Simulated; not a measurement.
# HfB2W3: a trial structure relaxed, part 2 of 3

Aim: relax a trial structure of HfB2W3 and see where it ends.

DFT PBE, scalar-relativistic, plane waves, PAW.

## (3) Coarse relaxation

The input, input.yaml:

```yaml
crystal:
  lattice:
    - [4.1134506, 0.0, 0.0]
    - [0.0, 4.1134506, 0.0]
    - [0.0, 0.0, 5.85785983]
  atoms:
    - { symbol: Hf, position: [0.0, 0.0, 0.5] }
    - { symbol: B, position: [0.0, 0.5, 0.26791] }
    - { symbol: B, position: [0.5, 0.0, 0.73209] }
    - { symbol: W, position: [0.5, 0.5, 0.0] }
    - { symbol: W, position: [0.0, 0.0, 0.0] }
    - { symbol: W, position: [0.5, 0.5, 0.5] }
basis:
  ecutwfc: 420
kpoints:
  mp_grid: { grid: [4, 4, 4] }
hamiltonian:
  xc: pbe
scf:
  occupations: { method: gaussian, width: 0.1 }
  lower_state_search: "off"
output:
  forces: true
  stress: true
  eigenvalues: true
relax:
  adjacent_minimum: "off"
  f_tol: 0.04
  max_steps: 70
  cell: { stress_tol: 0.4 }
```

On the command line:

```console
$ dft run input.yaml --threads 1 --pin off --max-ram 2560MiB --backend cpu --events-out ev --progress --plain --runs-dir out
```

Standard output:

```text
Warning: RAYON_NUM_THREADS=1 ignored (pool sized by the plan → 1); use --threads N
Engine: dft, x86_64-unknown-linux-gnu
Pseudopotentials: kind: paw
Pseudopotential: Hf, paw, valence charge 26, recommended cutoff 420 eV (normal), Hf.paw
Pseudopotential: B, paw, valence charge 3, recommended cutoff 420 eV (normal), B.paw
Pseudopotential: W, paw, valence charge 14, recommended cutoff 420 eV (normal), W.paw
Functional definition: PBE
  parameter kappa = 0.804
  parameter beta = 0.06672455060314922
  exchange = pbe_x(kappa = kappa, mu = beta*pi^2/3)
  correlation = pbe_c(beta = beta)
Crystal: 6 atoms, lattice volume = 99.118 Å³
Basis set: ecut = 420 eV, 1923 PW (Γ), exchange–correlation on 60×60×80 points (8 copies of the dense FFT grid, shifted against one another)
Bands: 45, of which v1, the nominal top of the filled ones, is band 37 counted from 1 (36 counted from 0)
Symmetry: 8 space group operations
Space group: P-4m2 (ITA 115), of the structure as read, at distance tolerance 4.6e-5 Å
k-points: 18 of 64 (time reversal used)
Non-local potential: Hf, projectors of the file, l = 0: 3, l = 1: 2, l = 2: 2, l = 3: 3
Non-local potential: B, projectors of the file, l = 0: 2, l = 1: 2, l = 2: 1
Non-local potential: W, projectors of the file, l = 0: 3, l = 1: 2, l = 2: 2, l = 3: 1
PAW form: soft (Blöchl's): semilocal exchange-correlation on the pseudo side does not see the compensation charge
PAW one-centre angular grid: Hf, 590 points (default); XC on 64 Gauss nodes
PAW one-centre angular grid: B, 110 points (default); XC on 64 Gauss nodes
PAW one-centre angular grid: W, 590 points (default); XC on 64 Gauss nodes
Initial density: superposition of atomic densities (neutral atoms: chi_scale 0, normalization atom), corrected by the library's trained network
Initial wavefunctions: pseudopotential atomic-orbital guess
Functional: x = pbe(κ = 0.804, μ = 0.2195149727645171), c = pbe(β = 0.06672455060314922)
SCF iter   1: F=—  HF=-47184.691866 eV  |F-HF|=—  |Δ(HF+E_count)|=         —  Δρ=8.28e-3  dr2=9.19e-2  ethr=1.77e-3  ⟨swp⟩=5.1  Hψ=3127  notcnv=0
preconditioner: auto → Kerker (q_TF=auto, 2.599 Å⁻¹)  [metal: Δε(μ)=0.006 eV  Ē_g=7.658 eV  σ=0.100 eV  W_gap=0.03  n_scr=28 (ndim 8)  ℏωp=24.2 eV  f_vac=0.000  D(μ)=4.05/eV (n_scr^D=36)]
SCF iter   2: F=—  HF=-47184.679977 eV  |F-HF|=—  |Δ(HF+E_count)|=   1.19e-2  Δρ=4.75e-3  dr2=3.17e-2  ethr=1.24e-4  ⟨swp⟩=1.0  Hψ=954  notcnv=0
SCF iter   3: F=—  HF=-47184.673774 eV  |F-HF|=—  |Δ(HF+E_count)|=   6.20e-3  Δρ=8.76e-4  dr2=1.30e-3  ethr=4.28e-5  ⟨swp⟩=2.0  Hψ=1025  notcnv=0
SCF iter   4: F=—  HF=-47184.673819 eV  |F-HF|=—  |Δ(HF+E_count)|=   4.51e-5  Δρ=5.93e-4  dr2=4.68e-4  ethr=1.76e-6  ⟨swp⟩=2.1  Hψ=1384  notcnv=0
SCF iter   5: F=—  HF=-47184.673382 eV  |F-HF|=—  |Δ(HF+E_count)|=   4.37e-4  Δρ=1.92e-4  dr2=3.83e-5  ethr=6.33e-7  ⟨swp⟩=2.0  Hψ=1383  notcnv=0
SCF iter   6: F=—  HF=-47184.673373 eV  |F-HF|=—  |Δ(HF+E_count)|=   8.97e-6  Δρ=5.42e-5  dr2=3.77e-6  ethr=5.18e-8  ⟨swp⟩=2.0  Hψ=1368  notcnv=0
SCF iter   7: F=-47184.673373 eV  HF=-47184.673373 eV  |F-HF|=2.40e-8  |Δ(HF+E_count)|=   1.44e-7  Δρ=1.10e-5  dr2=9.23e-8  ethr=1.35e-10  ⟨swp⟩=8.3  Hψ=3762  notcnv=0
SCF 1 converged in 7 iterations: F = -47184.673373 eV  dr2 = 9.23e-8
relax step   1: F+E_penalty+E_count = -47184.67337331 eV  Δ(F+E_penalty+E_count) = +0.000e0 eV  max|allowed force component| = 1.438e0 eV/Å  Δτ_max = 0.0000 Å  P = -23.470 GPa  Ω = 99.118 Å³  (7 SCF iters, dr2 threshold 1.00e-7 eV, accepted)
Crystal: 6 atoms, lattice volume = 86.334 Å³
Basis set: ecut = 420 eV, 1715 PW (Γ), exchange–correlation on 60×60×80 points (8 copies of the dense FFT grid, shifted against one another)
Initial density: handed on by an earlier stage of this run
Initial wavefunctions: those handed on with the density
iter 1 solved again at ethr=1.39e-3 eV; its pass at ethr=3.10e-3 eV (dr2=1.03e0 eV) is discarded
SCF iter   1: F=—  HF=-47186.252294 eV  |F-HF|=—  |Δ(HF+E_count)|=         —  Δρ=2.14e-2  dr2=1.04e0  ethr=1.39e-3  ⟨swp⟩=1.0  Hψ=4008  notcnv=0
preconditioner: auto → Kerker (q_TF=auto, 2.659 Å⁻¹)  [metal: Δε(μ)=0.043 eV  Ē_g=8.377 eV  σ=0.100 eV  W_gap=0.24  n_scr=28 (ndim 8)  ℏωp=25.9 eV  f_vac=0.000  D(μ)=4.79/eV (n_scr^D=36)]
SCF iter   2: F=—  HF=-47186.115324 eV  |F-HF|=—  |Δ(HF+E_count)|=   1.37e-1  Δρ=1.16e-2  dr2=3.18e-1  ethr=1.39e-3  ⟨swp⟩=1.5  Hψ=901  notcnv=0  defer=1
SCF iter   3: F=—  HF=-47186.056012 eV  |F-HF|=—  |Δ(HF+E_count)|=   5.93e-2  Δρ=2.51e-3  dr2=9.87e-3  ethr=4.30e-4  ⟨swp⟩=2.0  Hψ=1185  notcnv=0  defer=1
SCF iter   4: F=—  HF=-47186.051140 eV  |F-HF|=—  |Δ(HF+E_count)|=   4.87e-3  Δρ=1.61e-3  dr2=2.93e-3  ethr=1.33e-5  ⟨swp⟩=2.0  Hψ=1503  notcnv=0  defer=1
SCF iter   5: F=—  HF=-47186.050031 eV  |F-HF|=—  |Δ(HF+E_count)|=   1.11e-3  Δρ=6.08e-4  dr2=4.61e-4  ethr=3.96e-6  ⟨swp⟩=2.0  Hψ=1111  notcnv=0  defer=1
SCF iter   6: F=—  HF=-47186.049905 eV  |F-HF|=—  |Δ(HF+E_count)|=   1.25e-4  Δρ=1.58e-4  dr2=3.63e-5  ethr=6.23e-7  ⟨swp⟩=2.0  Hψ=960  notcnv=0  defer=3
SCF iter   7: F=—  HF=-47186.049902 eV  |F-HF|=—  |Δ(HF+E_count)|=   3.19e-6  Δρ=4.53e-5  dr2=2.16e-6  ethr=4.91e-8  ⟨swp⟩=2.0  Hψ=1131  notcnv=0  defer=3
SCF iter   8: F=-47186.049901 eV  HF=-47186.049901 eV  |F-HF|=2.72e-8  |Δ(HF+E_count)|=   1.45e-6  Δρ=7.72e-6  dr2=3.97e-8  ethr=8.11e-10  ⟨swp⟩=8.8  Hψ=3533  notcnv=0
SCF 2 converged in 8 iterations: F = -47186.049901 eV  dr2 = 3.97e-8
relax step   2: F+E_penalty+E_count = -47186.04990078 eV  Δ(F+E_penalty+E_count) = -1.377e0 eV  max|allowed force component| = 1.183e0 eV/Å  Δτ_max = 0.1006 Å  P = -1.083 GPa  Ω = 86.334 Å³  energy of the carried Pulay correction = +6.776e-3 eV  (8 SCF iters, dr2 threshold 6.00e-7 eV, accepted)
Crystal: 6 atoms, lattice volume = 84.711 Å³
Basis set: ecut = 420 eV, 1675 PW (Γ), exchange–correlation on 60×60×80 points (8 copies of the dense FFT grid, shifted against one another)
iter 1 solved again at ethr=3.57e-4 eV; its pass at ethr=3.10e-3 eV (dr2=2.64e-1 eV) is discarded
SCF iter   1: F=—  HF=-47186.220323 eV  |F-HF|=—  |Δ(HF+E_count)|=         —  Δρ=9.90e-3  dr2=2.68e-1  ethr=3.57e-4  ⟨swp⟩=1.0  Hψ=3542  notcnv=0
preconditioner: auto → Kerker (q_TF=auto, 2.668 Å⁻¹)  [metal: Δε(μ)=0.028 eV  Ē_g=8.265 eV  σ=0.100 eV  W_gap=0.15  n_scr=28 (ndim 8)  ℏωp=26.1 eV  f_vac=0.000  D(μ)=6.11/eV (n_scr^D=66)]
SCF iter   2: F=—  HF=-47186.196773 eV  |F-HF|=—  |Δ(HF+E_count)|=   2.35e-2  Δρ=5.79e-3  dr2=9.48e-2  ethr=3.57e-4  ⟨swp⟩=1.0  Hψ=810  notcnv=0
SCF iter   3: F=—  HF=-47186.182357 eV  |F-HF|=—  |Δ(HF+E_count)|=   1.44e-2  Δρ=7.84e-4  dr2=7.16e-4  ethr=1.28e-4  ⟨swp⟩=2.0  Hψ=899  notcnv=0
SCF iter   4: F=—  HF=-47186.182244 eV  |F-HF|=—  |Δ(HF+E_count)|=   1.12e-4  Δρ=5.06e-4  dr2=2.03e-4  ethr=9.67e-7  ⟨swp⟩=2.0  Hψ=1423  notcnv=0
SCF iter   5: F=—  HF=-47186.182009 eV  |F-HF|=—  |Δ(HF+E_count)|=   2.35e-4  Δρ=1.53e-4  dr2=1.77e-5  ethr=2.75e-7  ⟨swp⟩=2.0  Hψ=1412  notcnv=0
SCF iter   6: F=—  HF=-47186.182008 eV  |F-HF|=—  |Δ(HF+E_count)|=   1.10e-6  Δρ=4.01e-5  dr2=1.20e-6  ethr=2.39e-8  ⟨swp⟩=2.0  Hψ=1392  notcnv=0
SCF iter   7: F=-47186.182008 eV  HF=-47186.182008 eV  |F-HF|=4.32e-8  |Δ(HF+E_count)|=   2.01e-7  Δρ=8.00e-6  dr2=6.19e-8  ethr=8.11e-10  ⟨swp⟩=5.7  Hψ=3289  notcnv=0
SCF 3 converged in 7 iterations: F = -47186.182008 eV  dr2 = 6.19e-8
relax step   3: F+E_penalty+E_count = -47186.18200846 eV  Δ(F+E_penalty+E_count) = -1.321e-1 eV  max|allowed force component| = 4.352e-1 eV/Å  Δτ_max = 0.0914 Å  P = +3.339 GPa  Ω = 84.711 Å³  energy of the carried Pulay correction = +7.704e-3 eV  (7 SCF iters, dr2 threshold 6.00e-7 eV, accepted)
Crystal: 6 atoms, lattice volume = 85.977 Å³
iter 1 solved again at ethr=2.94e-4 eV; its pass at ethr=3.10e-3 eV (dr2=2.17e-1 eV) is discarded
SCF iter   1: F=—  HF=-47186.245964 eV  |F-HF|=—  |Δ(HF+E_count)|=         —  Δρ=7.46e-3  dr2=2.17e-1  ethr=2.94e-4  ⟨swp⟩=1.0  Hψ=3470  notcnv=0
preconditioner: auto → Kerker (q_TF=auto, 2.661 Å⁻¹)  [metal: Δε(μ)=0.027 eV  Ē_g=8.200 eV  σ=0.100 eV  W_gap=0.15  n_scr=28 (ndim 8)  ℏωp=26.0 eV  f_vac=0.000  D(μ)=5.37/eV (n_scr^D=48)]
SCF iter   2: F=—  HF=-47186.228556 eV  |F-HF|=—  |Δ(HF+E_count)|=   1.74e-2  Δρ=4.33e-3  dr2=7.73e-2  ethr=2.94e-4  ⟨swp⟩=1.0  Hψ=810  notcnv=0
SCF iter   3: F=—  HF=-47186.218368 eV  |F-HF|=—  |Δ(HF+E_count)|=   1.02e-2  Δρ=7.74e-4  dr2=9.88e-4  ethr=1.04e-4  ⟨swp⟩=2.0  Hψ=961  notcnv=0
SCF iter   4: F=—  HF=-47186.217728 eV  |F-HF|=—  |Δ(HF+E_count)|=   6.40e-4  Δρ=5.12e-4  dr2=2.72e-4  ethr=1.34e-6  ⟨swp⟩=2.0  Hψ=1412  notcnv=0
SCF iter   5: F=—  HF=-47186.217636 eV  |F-HF|=—  |Δ(HF+E_count)|=   9.20e-5  Δρ=1.79e-4  dr2=3.11e-5  ethr=3.67e-7  ⟨swp⟩=2.0  Hψ=1164  notcnv=0
SCF iter   6: F=—  HF=-47186.217629 eV  |F-HF|=—  |Δ(HF+E_count)|=   6.55e-6  Δρ=3.96e-5  dr2=2.28e-6  ethr=4.20e-8  ⟨swp⟩=2.0  Hψ=1020  notcnv=0
SCF iter   7: F=-47186.217629 eV  HF=-47186.217629 eV  |F-HF|=2.71e-7  |Δ(HF+E_count)|=   1.52e-7  Δρ=1.38e-5  dr2=2.51e-7  ethr=8.11e-10  ⟨swp⟩=6.3  Hψ=3346  notcnv=0
SCF 4 converged in 7 iterations: F = -47186.217629 eV  dr2 = 2.51e-7
relax step   4: F+E_penalty+E_count = -47186.21762864 eV  Δ(F+E_penalty+E_count) = -3.562e-2 eV  max|allowed force component| = 8.754e-3 eV/Å  Δτ_max = 0.0534 Å  P = +0.300 GPa  Ω = 85.977 Å³  energy of the carried Pulay correction = +6.979e-3 eV  (7 SCF iters, dr2 threshold 6.00e-7 eV, accepted)
Crystal: 6 atoms, lattice volume = 86.095 Å³
iter 1 solved again at ethr=3.29e-7 eV; its pass at ethr=3.10e-3 eV (dr2=2.43e-4 eV) is discarded
SCF iter   1: F=—  HF=-47186.217803 eV  |F-HF|=—  |Δ(HF+E_count)|=         —  Δρ=3.01e-4  dr2=2.54e-4  ethr=3.29e-7  ⟨swp⟩=2.0  Hψ=3361  notcnv=0
preconditioner: auto → Kerker (q_TF=auto, 2.660 Å⁻¹)  [metal: Δε(μ)=0.053 eV  Ē_g=8.240 eV  σ=0.100 eV  W_gap=0.27  n_scr=28 (ndim 8)  ℏωp=25.9 eV  f_vac=0.000  D(μ)=5.18/eV (n_scr^D=48)]
SCF iter   2: F=—  HF=-47186.217765 eV  |F-HF|=—  |Δ(HF+E_count)|=   3.73e-5  Δρ=1.68e-4  dr2=8.46e-5  ethr=3.29e-7  ⟨swp⟩=1.0  Hψ=810  notcnv=0
SCF iter   3: F=—  HF=-47186.217750 eV  |F-HF|=—  |Δ(HF+E_count)|=   1.57e-5  Δρ=3.06e-5  dr2=2.26e-6  ethr=1.14e-7  ⟨swp⟩=2.0  Hψ=916  notcnv=0
SCF iter   4: F=—  HF=-47186.217749 eV  |F-HF|=—  |Δ(HF+E_count)|=   2.90e-7  Δρ=2.24e-5  dr2=3.96e-7  ethr=3.05e-9  ⟨swp⟩=2.0  Hψ=1413  notcnv=0
iter 5 did not close the SCF: its close was put off for the readings that it lacked (scf_convergence_deferred on its scf_iter line)
SCF iter   5: F=-47186.217749 eV  HF=-47186.217749 eV  |F-HF|=5.41e-8  |Δ(HF+E_count)|=   3.81e-7  Δρ=8.66e-6  dr2=9.64e-8  ethr=5.35e-10  ⟨swp⟩=2.1  Hψ=1399  notcnv=0
SCF iter   6: F=-47186.217749 eV  HF=-47186.217749 eV  |F-HF|=1.97e-9  |Δ(HF+E_count)|=   2.57e-8  Δρ=2.31e-6  dr2=6.65e-9  ethr=1.30e-10  ⟨swp⟩=2.1  Hψ=2572  notcnv=0
SCF 5 converged in 6 iterations: F = -47186.217749 eV  dr2 = 6.65e-9
relax step   5: F+E_penalty+E_count = -47186.21774898 eV  Δ(F+E_penalty+E_count) = -1.203e-4 eV  max|allowed force component| = 7.283e-4 eV/Å  Δτ_max = 0.0013 Å  P = +0.004 GPa  Ω = 86.095 Å³  energy of the carried Pulay correction = +6.911e-3 eV  (6 SCF iters, dr2 threshold 6.00e-7 eV, accepted)
Basis set: ecut = 420 eV, 1715 PW (Γ), exchange–correlation on 54×54×80 points (8 copies of the dense FFT grid, shifted against one another)
Initial wavefunctions: pseudopotential atomic-orbital guess (no wavefunctions were taken with the density)
iter 1 solved again at ethr=2.23e-8 eV; its pass at ethr=3.10e-3 eV (dr2=1.65e-5 eV) is discarded
SCF iter   1: F=—  HF=-47186.212603 eV  |F-HF|=—  |Δ(HF+E_count)|=         —  Δρ=2.83e-4  dr2=8.77e-6  ethr=2.23e-8  ⟨swp⟩=3.2  Hψ=5519  notcnv=0
preconditioner: auto → Kerker (q_TF=auto, 2.660 Å⁻¹)  [metal: Δε(μ)=0.053 eV  Ē_g=8.243 eV  σ=0.100 eV  W_gap=0.28  n_scr=28 (ndim 8)  ℏωp=25.9 eV  f_vac=0.000  D(μ)=5.19/eV (n_scr^D=48)]
SCF iter   2: F=—  HF=-47186.212656 eV  |F-HF|=—  |Δ(HF+E_count)|=   5.26e-5  Δρ=1.59e-4  dr2=4.40e-6  ethr=1.19e-8  ⟨swp⟩=2.5  Hψ=1470  notcnv=0
SCF iter   3: F=—  HF=-47186.212660 eV  |F-HF|=—  |Δ(HF+E_count)|=   4.09e-6  Δρ=8.32e-5  dr2=9.35e-7  ethr=5.94e-9  ⟨swp⟩=2.0  Hψ=1156  notcnv=0
SCF iter   4: F=—  HF=-47186.212661 eV  |F-HF|=—  |Δ(HF+E_count)|=   8.53e-7  Δρ=4.98e-6  dr2=1.15e-8  ethr=1.26e-9  ⟨swp⟩=2.0  Hψ=1472  notcnv=0
SCF iter   5: F=—  HF=-47186.212661 eV  |F-HF|=—  |Δ(HF+E_count)|=   9.37e-9  Δρ=1.43e-6  dr2=5.53e-10  ethr=1.56e-11  ⟨swp⟩=2.0  Hψ=1424  notcnv=0
SCF iter   6: F=-47186.212661 eV  HF=-47186.212661 eV  |F-HF|=6.55e-11  |Δ(HF+E_count)|=  3.64e-11  Δρ=3.32e-7  dr2=8.26e-11  ethr=1.00e-12  ⟨swp⟩=4.4  Hψ=2445  notcnv=0
SCF 6 converged in 6 iterations: F = -47186.212661 eV  dr2 = 8.26e-11
relax step   6: F+E_penalty+E_count = -47186.21266066 eV  Δ(F+E_penalty+E_count) = +5.088e-3 eV  max|allowed force component| = 1.250e-4 eV/Å  Δτ_max = 0.0000 Å  P = -0.039 GPa  Ω = 86.095 Å³  stress off target by 5.44e-2 GPa  SCF on the basis re-selected at this cell (its energy is not comparable with the rows above)  (6 SCF iters)
basis re-selected at this cell: Δ(F+E_penalty+E_count) = +5.088e-3 eV, ΔP = -0.043 GPa vs the last step (what re-selecting the basis moved, of the pressure what is left beyond the Pulay correction that the steps carried, after the strain that the cell walked since its last selection, with what the two solves' SCF thresholds leave and, on support functions, any second-order correction that the steps lacked; it is no measure of the basis error at this ecutwfc). The dense FFT grid was sized anew with the basis: this SCF ran on 27×27×40 points, the steps before it on 30×30×40, so part of this shift can come from that change (see relax.cell in the input reference). This SCF's stress stands 5.44e-2 GPa from its target on what of the cell is left free (relax.cell.stress_tol is 4.00e-1 GPa) and its largest allowed force component is 1.25e-4 eV/Å (relax.f_tol is 4.00e-2 eV/Å): within both
SCF converged after 6 iterations
Free energy (F): -47186.212661 eV
Harris-Foulkes:  -47186.212661 eV  (|F-HF|=6.55e-11)
Internal energy: -47186.186717 eV  (E = F + TS)
E sigma→0 (E₀):  -47186.199689 eV
Entropy (-TS):   -0.025944 eV (-4.324 meV/atom)
Fermi energy:    19.298036 eV
--- Per-component energies (eV) ---
  E_band       = -283.548819
  E_kinetic    = 1873.638269
  E_local      = -8066.762332  (includes V_loc(G=0)·N_el)
  E_nonlocal   = -1215.981502
  E_hartree    = 3572.906580
  E_xc         = -1164.659639
  E_vxc        = -1058.390487  (∫ρ·V_xc dr)
  E_paw        = -32774.585626  (= ΣΔE_a)
  E_vpaw       = 1038.134845  (= ΣTr[D̂ρ^β])
  E_aug_tail   = -0.000186  (compensation charges beyond the density's cutoff)
  E_ewald      = -9410.742282
  E_smearing   = -0.025944  (= −TS)
  E_closure    = -0.000000  (closes the sum)
  Σ components = -47186.212661   (vs F -47186.212661, Δ=0.00e0)
--- Forces (eV/Å), atoms counted from 1 ---
  atom   1  Hf    -0.00000000    -0.00000000     0.00000000
  atom   2  B     -0.00000000    -0.00000000    -0.00012503
  atom   3  B     -0.00000000    -0.00000000     0.00012503
  atom   4  W     -0.00000000    -0.00000000     0.00000000
  atom   5  W      0.00000000     0.00000000    -0.00000000
  atom   6  W      0.00000000     0.00000000    -0.00000000
  max |Σ_I F_I| component: 8.67e-17 eV/Å
--- Stress (GPa, compression-positive) ---
       -0.054421      -0.000000      -0.000000
       -0.000000      -0.054421      -0.000000
       -0.000000      -0.000000      -0.009550
  P = ⅓ Tr σ = -0.0395 GPa (-0.395 kbar)
--- Band table (eV; the first three rows and the last of 18) ---
  k-point 0: bands = ["-54.8882", "-54.6622", "-54.6221", "-42.3306", "-19.5071", "-19.4242", "-19.4242", "-18.9457", "-18.9024", "-18.9024", "-18.7193", "-18.7193", "-18.6954", "-11.1074", "-11.0639", "-11.0639", "7.6650", "7.7103", "7.7127", "7.7127", "7.7140", "7.7219", "7.7219", "8.5139", "11.1648", "12.7056", "13.9644", "13.9644", "14.0847", "15.3794", "15.4994", "16.3148", "16.6231", "16.7741", "17.2648", "17.2648", "20.3531", "20.3531", "21.1816", "21.1816", "21.3587", "22.6706", "23.8276", "23.8276", "24.4009"]
  k-point 1: bands = ["-54.8871", "-54.6618", "-54.6235", "-42.3308", "-19.4226", "-19.4226", "-19.4053", "-18.9392", "-18.9029", "-18.9029", "-18.8026", "-18.7204", "-18.7204", "-11.1377", "-11.0645", "-11.0645", "7.6703", "7.7101", "7.7101", "7.7110", "7.7110", "7.7219", "7.7219", "8.8502", "10.7966", "12.6548", "13.8162", "14.3201", "14.3201", "15.4583", "15.8719", "16.6588", "16.6759", "16.6866", "16.6866", "17.4279", "19.8502", "19.8502", "22.0608", "22.1888", "22.1888", "22.6237", "23.0482", "23.2058", "23.2058"]
  k-point 2: bands = ["-54.8860", "-54.6615", "-54.6250", "-42.3310", "-19.4210", "-19.4210", "-19.2286", "-19.0134", "-18.9040", "-18.9035", "-18.9035", "-18.7216", "-18.7216", "-11.1680", "-11.0651", "-11.0651", "7.6737", "7.7063", "7.7094", "7.7094", "7.7100", "7.7219", "7.7219", "9.4765", "10.1026", "12.7455", "13.4999", "15.0695", "15.0695", "15.5544", "15.6746", "15.6746", "16.4290", "16.5269", "16.8494", "19.2958", "20.0523", "20.0523", "20.1732", "21.5271", "21.5271", "22.7130", "23.4147", "23.4842", "24.1044"]
  k-point 17: bands = ["-54.8740", "-54.6725", "-54.6241", "-42.3296", "-19.5283", "-19.5283", "-19.1985", "-19.0087", "-18.9336", "-18.9336", "-18.9294", "-18.6495", "-18.6495", "-11.1597", "-11.0953", "-11.0953", "7.6930", "7.7042", "7.7042", "7.7050", "7.7134", "7.7171", "7.7171", "11.4630", "11.4630", "13.7680", "13.9233", "14.5606", "14.9041", "15.6747", "15.6747", "17.4118", "17.6012", "17.6012", "17.7030", "17.8134", "18.0835", "19.2141", "19.7336", "19.7848", "20.7521", "20.7521", "21.2266", "21.2266", "21.8907"]
--- Relaxed structure (5 steps of the walk, 5 accepted, 1 SCFs on fresh bases) ---
  F+E_penalty+E_count = -47186.21266066 eV   max|allowed force component| = 1.250e-4 eV/Å   (the final SCF, on the basis selected at the relaxed cell)
  cell:  # Å, volume = 86.0954 Å³
    - [3.933674549842494, 0.0, 1.4597439800495765e-33]
    - [0.0, 3.933674549842494, 0.0]
    - [2.078784080406055e-33, 0.0, 5.563948509339656]
  atoms:
    - { symbol: Hf, position: [5.686715701946996e-34, 0.0, 0.5] }
    - { symbol: B, position: [-6.896240139410853e-34, 0.49999999999999994, 0.2257860994104231] }
    - { symbol: B, position: [0.49999999999999994, 0.0, 0.774213900589577] }
    - { symbol: W, position: [0.49999999999999994, 0.49999999999999994, -1.9742403384170279e-19] }
    - { symbol: W, position: [-1.0437025387792945e-34, 0.0, -1.9742403384170279e-19] }
    - { symbol: W, position: [0.49999999999999994, 0.49999999999999994, 0.5] }
```

It took 47 s on 1 thread of Intel Xeon at 2.70GHz, shared host; peak memory 0.41 GiB.

Relaxation path:

| step | energy from step 1 (eV/cell) | largest force component (eV/Å) | pressure (GPa) | volume (Å³) |
| --- | --- | --- | --- | --- |
| 1 | 0.0000 | 1.4379 | -23.47 | 99.12 |
| 2 | -1.3765 | 1.1830 | -1.08 | 86.33 |
| 3 | -1.5086 | 0.4352 | 3.34 | 84.71 |
| 4 | -1.5443 | 0.0088 | 0.30 | 85.98 |
| 5 | -1.5444 | 0.0007 | 0.00 | 86.10 |
| 6 | -1.5393 | 0.0001 | -0.04 | 86.10 |

Step 1 is the start. Step 6 repeats the geometry before it on a plane-wave basis chosen anew for that cell, so its energy need not be comparable with the rows above.

|  | before | after | change |
| --- | --- | --- | --- |
| a (Å) | 4.113 | 3.934 | -4.4 % |
| b (Å) | 4.113 | 3.934 | -4.4 % |
| c (Å) | 5.858 | 5.564 | -5.0 % |
| volume (Å³/atom) | 16.52 | 14.35 | -13.1 % |
| shortest distance (Å) | 2.465 | 2.334 | -5.3 % |
| space group (0.01 Å) | P-4m2 | P-4m2 | same |

Forces and stress were held to the start's 8 operations: a distortion of lower symmetry was not tested.

[end of part 2 of 3]
